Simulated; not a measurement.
# BGeO (quartet): PBE, BLYP, r2SCAN, B97M-V, PBE0, B3LYP, wB97M-V over vertical spin and charge gaps, def2-QZVPP

Aim: run BGeO (quartet) with these functionals over vertical spin and charge gaps, and hold them against the top wave-function level at the same points.

Method: def2-QZVPP, all electrons in the functionals; program: unnamed code, Gaussian basis.

To be run: PBE, BLYP, r2SCAN, B97M-V, PBE0, B3LYP, wB97M-V, at charge 0, quartet; charge 0, doublet; charge 0, sextet; charge 1, triplet; charge 1, quintet (not every functional at every point).

8 further runs of the same task are left out: 8 set aside as unsound or not needed.

## 1. What is computed

The geometry is a PBE0/def2-TZVP stationary point (not a proven minimum). No spin-orbit coupling is included. The filled d shell of Ge may be among the frozen orbitals whatever the setting's name suggests; the logs give the count.

3 atoms, charge 0, spin multiplicity 4.

Atoms are counted from 1 here; the program's logs count them from 0.

Bond lengths: B1–Ge2 1.875 Å, Ge2–O3 1.621 Å. Angles: B1–Ge2–O3 180.0°.

No dispersion term is added; B97M-V, wB97M-V hold VV10 nonlocal correlation. B3LYP takes the VWN-RPA correlation.

The geometry shown and the zero of energy belong to the point charge 0, quartet. The yardstick, RCCSD(T), and other wave-function levels (R restricted, U unrestricted, valence and pair active spaces) come from earlier runs.

## 2. PBE, charge 0, quartet

Contents of in.yaml:

```yaml
crystal:
  periodic: [false, false, false]
  atoms:
    - {symbol: B, position_ang: [0.000000, 0.000000, 1.790400]}
    - {symbol: Ge, position_ang: [0.000000, 0.000000, -0.084500]}
    - {symbol: O, position_ang: [0.000000, 0.000000, -1.705900]}
basis:
  gaussian: {orbitals: "def2-QZVPP.json"}
magnetization: {spin_polarized: true, initial_magnetization: 3}
hamiltonian: {xc: {name: PBE}}
output: {orbitals: {seedname: orbitals}}
```

The run is started by

```console
> dft run in.yaml --threads 1 --pin off --events-out ev --progress --plain --max-ram 2393MiB
```

Log:

```text
Functional definition: PBE
  name "PBE"
  cite "Perdew, Burke & Ernzerhof, Phys. Rev. Lett. 77, 3865 (1996) doi:10.1103/PhysRevLett.77.3865"
  parent pbe
  parameter kappa = 0.804
  parameter beta = 0.06672455060314922
  exchange = pbe_x(kappa = kappa, mu = beta*pi^2/3)
  correlation = pbe_c(beta = beta)
872 factors; their error is unknown
mean field evaluation 1: about -59217.0985 eV, gradient 5.5e1 eV
mean field evaluation 2: about -59024.5525 eV, gradient 1.5e2 eV
mean field evaluation 4: about -59224.4200 eV, gradient 2.3e1 eV
mean field evaluation 8: about -59227.2007 eV, gradient 3.6e0 eV
mean field evaluation 16: about -59227.2375 eV, gradient 7.2e-4 eV
mean field -59227.23751904 eV, -2176.5608331614 hartree, gradient 1.2e-5 eV, S^2 3.753080; 0 other end points of the search recorded, 0 dependent functions left out
reference -59227.23755973 eV, -2176.5608346566 hartree; 24, 21 occupied and 179, 182 virtual orbitals, 872 factors
Total energy: -59227.23755973 eV, -2176.5608346566 hartree
```

Wall time 11 s (1 thread of Arm Neoverse N1, shared host); peak memory 0.25 GiB.

From the report: ⟨S²⟩ of the determinant 3.753 (pure quartet: 3.75).

## 3. PBE, charge 1, quintet

Changes to in.yaml since step 2:

```diff
@@ -8,3 +8,4 @@
   gaussian: {orbitals: "def2-QZVPP.json"}
-magnetization: {spin_polarized: true, initial_magnetization: 3}
+total_charge: 1
+magnetization: {spin_polarized: true, initial_magnetization: 4}
 hamiltonian: {xc: {name: PBE}}
```

Launched as before.

Log:

```text
Functional definition: PBE
  name "PBE"
  cite "Perdew, Burke & Ernzerhof, Phys. Rev. Lett. 77, 3865 (1996) doi:10.1103/PhysRevLett.77.3865"
  parent pbe
  parameter kappa = 0.804
  parameter beta = 0.06672455060314922
  exchange = pbe_x(kappa = kappa, mu = beta*pi^2/3)
  correlation = pbe_c(beta = beta)
872 factors; their error is unknown
mean field evaluation 1: about -59181.5762 eV, gradient 9.2e1 eV
mean field evaluation 2: about -58808.4343 eV, gradient 2.0e2 eV
mean field evaluation 4: about -59172.0119 eV, gradient 7.5e1 eV
mean field evaluation 8: about -59215.6856 eV, gradient 2.6e0 eV
mean field evaluation 16: about -59215.7046 eV, gradient 8.5e-4 eV
mean field evaluation 32: about -59215.4269 eV, gradient 9.3e0 eV
mean field -59215.70460399 eV, -2176.1370063503 hartree, gradient 4.6e-5 eV, S^2 6.003656; 4 other end points of the search recorded, 0 dependent functions left out
reference -59215.70464899 eV, -2176.1370080041 hartree; 24, 20 occupied and 179, 183 virtual orbitals, 872 factors
Total energy: -59215.70464899 eV, -2176.1370080041 hartree
```

Run time: 32 s. Hardware: 1 thread of Arm Neoverse N1, shared host; peak memory 0.4 GiB.

From the report: ⟨S²⟩ of the determinant 6.004 (pure quintet: 6.00).

From charge 0, quartet: +11.533 eV.

## 4. BLYP, charge 0, quartet

Changes to in.yaml since step 3:

```diff
@@ -8,5 +8,3 @@
   gaussian: {orbitals: "def2-QZVPP.json"}
-total_charge: 1
-magnetization: {spin_polarized: true, initial_magnetization: 4}
-hamiltonian: {xc: {name: PBE}}
-output: {orbitals: {seedname: orbitals}}
+magnetization: {spin_polarized: true, initial_magnetization: 3}
+hamiltonian: {xc: {name: BLYP}}
```

Same command.

Log:

```text
Functional definition: BLYP
  name "BLYP"
  cite "Becke, Phys. Rev. A 38, 3098 (1988) doi:10.1103/PhysRevA.38.3098"
  cite "Lee, Yang & Parr, Phys. Rev. B 37, 785 (1988) doi:10.1103/PhysRevB.37.785"
  parameter beta = 0.0042
  parameter a = 0.04918
  parameter b = 0.132
  parameter c = 0.2533
  parameter d = 0.349
  exchange = b88_x(beta = beta)
  correlation = lyp_c(a = a, b = b, c = c, d = d)
872 factors; their error is unknown
mean field evaluation 1: about -59229.0149 eV, gradient 5.7e1 eV
mean field evaluation 2: about -59032.6147 eV, gradient 1.6e2 eV
mean field evaluation 4: about -59237.3630 eV, gradient 2.2e1 eV
mean field evaluation 8: about -59240.0136 eV, gradient 4.0e0 eV
mean field evaluation 16: about -59240.0614 eV, gradient 8.9e-4 eV
mean field -59240.06141773 eV, -2177.0321027456 hartree, gradient 2.0e-5 eV, S^2 3.753752; 0 other end points of the search recorded, 0 dependent functions left out
reference -59240.06169379 eV, -2177.0321128909 hartree; 24, 21 occupied and 179, 182 virtual orbitals, 872 factors
Total energy: -59240.06169379 eV, -2177.0321128909 hartree
```

Wall time 13 s (1 thread of Arm Neoverse N1, shared host).

From the report: ⟨S²⟩ of the determinant 3.754 (pure quartet: 3.75).

## 5. BLYP, charge 1, quintet

Changes to in.yaml since step 4:

```diff
@@ -8,3 +8,4 @@
   gaussian: {orbitals: "def2-QZVPP.json"}
-magnetization: {spin_polarized: true, initial_magnetization: 3}
+total_charge: 1
+magnetization: {spin_polarized: true, initial_magnetization: 4}
 hamiltonian: {xc: {name: BLYP}}
```

Launched as before.

Log:

```text
Functional definition: BLYP
  name "BLYP"
  cite "Becke, Phys. Rev. A 38, 3098 (1988) doi:10.1103/PhysRevA.38.3098"
  cite "Lee, Yang & Parr, Phys. Rev. B 37, 785 (1988) doi:10.1103/PhysRevB.37.785"
  parameter beta = 0.0042
  parameter a = 0.04918
  parameter b = 0.132
  parameter c = 0.2533
  parameter d = 0.349
  exchange = b88_x(beta = beta)
  correlation = lyp_c(a = a, b = b, c = c, d = d)
872 factors; their error is unknown
mean field evaluation 1: about -59193.2873 eV, gradient 9.4e1 eV
mean field evaluation 2: about -58815.0130 eV, gradient 2.0e2 eV
mean field evaluation 4: about -59182.5736 eV, gradient 7.8e1 eV
mean field evaluation 8: about -59228.6162 eV, gradient 2.8e0 eV
mean field evaluation 16: about -59228.6404 eV, gradient 2.1e-3 eV
mean field evaluation 32: about -59228.3886 eV, gradient 8.8e0 eV
mean field -59228.64042180 eV, -2176.6123888868 hartree, gradient 3.2e-5 eV, S^2 6.003569; 4 other end points of the search recorded, 0 dependent functions left out
reference -59228.64070445 eV, -2176.6123992738 hartree; 24, 20 occupied and 179, 183 virtual orbitals, 872 factors
Total energy: -59228.64070445 eV, -2176.6123992738 hartree
```

It took 36 s on 1 thread of Arm Neoverse N1, shared host; peak memory 0.4 GiB.

From the report: ⟨S²⟩ of the determinant 6.004 (pure quintet: 6.00).

From charge 0, quartet: +11.421 eV.

## 6. r2SCAN, charge 0, quartet

Changes to in.yaml since step 5:

```diff
@@ -8,4 +8,3 @@
   gaussian: {orbitals: "def2-QZVPP.json"}
-total_charge: 1
-magnetization: {spin_polarized: true, initial_magnetization: 4}
-hamiltonian: {xc: {name: BLYP}}
+magnetization: {spin_polarized: true, initial_magnetization: 3}
+hamiltonian: {xc: {name: r2SCAN}}
```

The command is unchanged.

Log:

```text
Functional definition: r2SCAN
  name "r2SCAN"
  cite "Furness, Kaplan, Ning, Perdew & Sun, J. Phys. Chem. Lett. 11, 8208 (2020) doi:10.1021/acs.jpclett.0c02405"
  cite "Furness, Kaplan, Ning, Perdew & Sun, J. Phys. Chem. Lett. 11, 9248 (2020) doi:10.1021/acs.jpclett.0c03077"
  parent r2scan
  parameter k0 = 0.174
  parameter k1 = 0.065
  parameter a1 = 4.9479
  exchange = r2scan_x(k0 = k0, k1 = k1, a1 = a1)
  correlation = r2scan_c
872 factors; their error is unknown
mean field evaluation 1: about -59228.4494 eV, gradient 5.0e1 eV
mean field evaluation 2: about -59043.7641 eV, gradient 1.5e2 eV
mean field evaluation 4: about -59234.3855 eV, gradient 2.3e1 eV
mean field evaluation 8: about -59237.2189 eV, gradient 1.4e0 eV
mean field evaluation 16: about -59237.2169 eV, gradient 5.7e-4 eV
mean field -59237.21685095 eV, -2176.9275668446 hartree, gradient 6.8e-5 eV, S^2 3.757496; 0 other end points of the search recorded, 0 dependent functions left out
reference -59237.21686815 eV, -2176.9275674770 hartree; 24, 21 occupied and 179, 182 virtual orbitals, 872 factors
Total energy: -59237.21686815 eV, -2176.9275674770 hartree
```

Run time: 24 s. Hardware: 1 thread of Arm Neoverse N1, shared host; peak memory 0.28 GiB.

From the report: ⟨S²⟩ of the determinant 3.757 (pure quartet: 3.75).

## 7. r2SCAN, charge 1, quintet

Changes to in.yaml since step 6:

```diff
@@ -8,3 +8,4 @@
   gaussian: {orbitals: "def2-QZVPP.json"}
-magnetization: {spin_polarized: true, initial_magnetization: 3}
+total_charge: 1
+magnetization: {spin_polarized: true, initial_magnetization: 4}
 hamiltonian: {xc: {name: r2SCAN}}
```

The command is unchanged.

Log, shortened:

```text
Functional definition: r2SCAN
  name "r2SCAN"
  cite "Furness, Kaplan, Ning, Perdew & Sun, J. Phys. Chem. Lett. 11, 8208 (2020) doi:10.1021/acs.jpclett.0c02405"
  cite "Furness, Kaplan, Ning, Perdew & Sun, J. Phys. Chem. Lett. 11, 9248 (2020) doi:10.1021/acs.jpclett.0c03077"
  parent r2scan
[...]
872 factors; their error is unknown
[...]
mean field -59225.94827368 eV, -2176.5134542683 hartree, gradient 7.8e-5 eV, S^2 6.008880; 2 other end points of the search recorded, 0 dependent functions left out
reference -59225.94829030 eV, -2176.5134548787 hartree; 24, 20 occupied and 179, 183 virtual orbitals, 872 factors
Total energy: -59225.94829030 eV, -2176.5134548787 hartree
```

Wall time 54 s (1 thread of Arm Neoverse N1, shared host); peak memory 0.45 GiB.

From the report: ⟨S²⟩ of the determinant 6.009 (pure quintet: 6.00).

From charge 0, quartet: +11.269 eV.

## 8. B97M-V, charge 0, quartet

Changes to in.yaml since step 7:

```diff
@@ -8,4 +8,3 @@
   gaussian: {orbitals: "def2-QZVPP.json"}
-total_charge: 1
-magnetization: {spin_polarized: true, initial_magnetization: 4}
-hamiltonian: {xc: {name: r2SCAN}}
+magnetization: {spin_polarized: true, initial_magnetization: 3}
+hamiltonian: {xc: {name: B97M-V}}
```

The command is unchanged.

Log, shortened:

```text
Functional definition: B97M-V
  name "B97M-V"
  cite "Mardirossian & Head-Gordon, J. Chem. Phys. 142, 074111 (2015) doi:10.1063/1.4907719"
  cite "Becke, J. Chem. Phys. 107, 8554 (1997) doi:10.1063/1.475007"
  cite "Vydrov & Van Voorhis, J. Chem. Phys. 133, 244103 (2010) doi:10.1063/1.3521275"
  # Of w^i u^j: cxij and so on, Table III.
[...]
  gx(w, u) = cx00 + cx01*u + cx02*u^2 + (cx10 + cx11*u)*w
  gss(w, u) = css00 + css02*u^2 + css10*w + (css32*w^3 + css42*w^4)*u^2
  gos(w, u) = cos00 + cos01*u + cos03*u^3 + cos10*w + cos32*w^3*u^2
[...]
      + integral(e_c_pw_mod_opposite_spin*gos(b97_w_opposite, b97_u_opposite)) + vv10(b, c)
872 factors; their error is unknown
[...]
mean field -59227.64708952 eV, -2176.5758845989 hartree, gradient 7.6e-5 eV, S^2 3.756311; 0 other end points of the search recorded, 0 dependent functions left out
reference -59227.64714685 eV, -2176.5758867055 hartree; 24, 21 occupied and 179, 182 virtual orbitals, 872 factors
Total energy: -59227.64714685 eV, -2176.5758867055 hartree
```

Wall time 37 s (1 thread of Arm Neoverse N1, shared host); peak memory 0.34 GiB.

From the report: ⟨S²⟩ of the determinant 3.756 (pure quartet: 3.75).

(Part 1 of 2 ends here.)
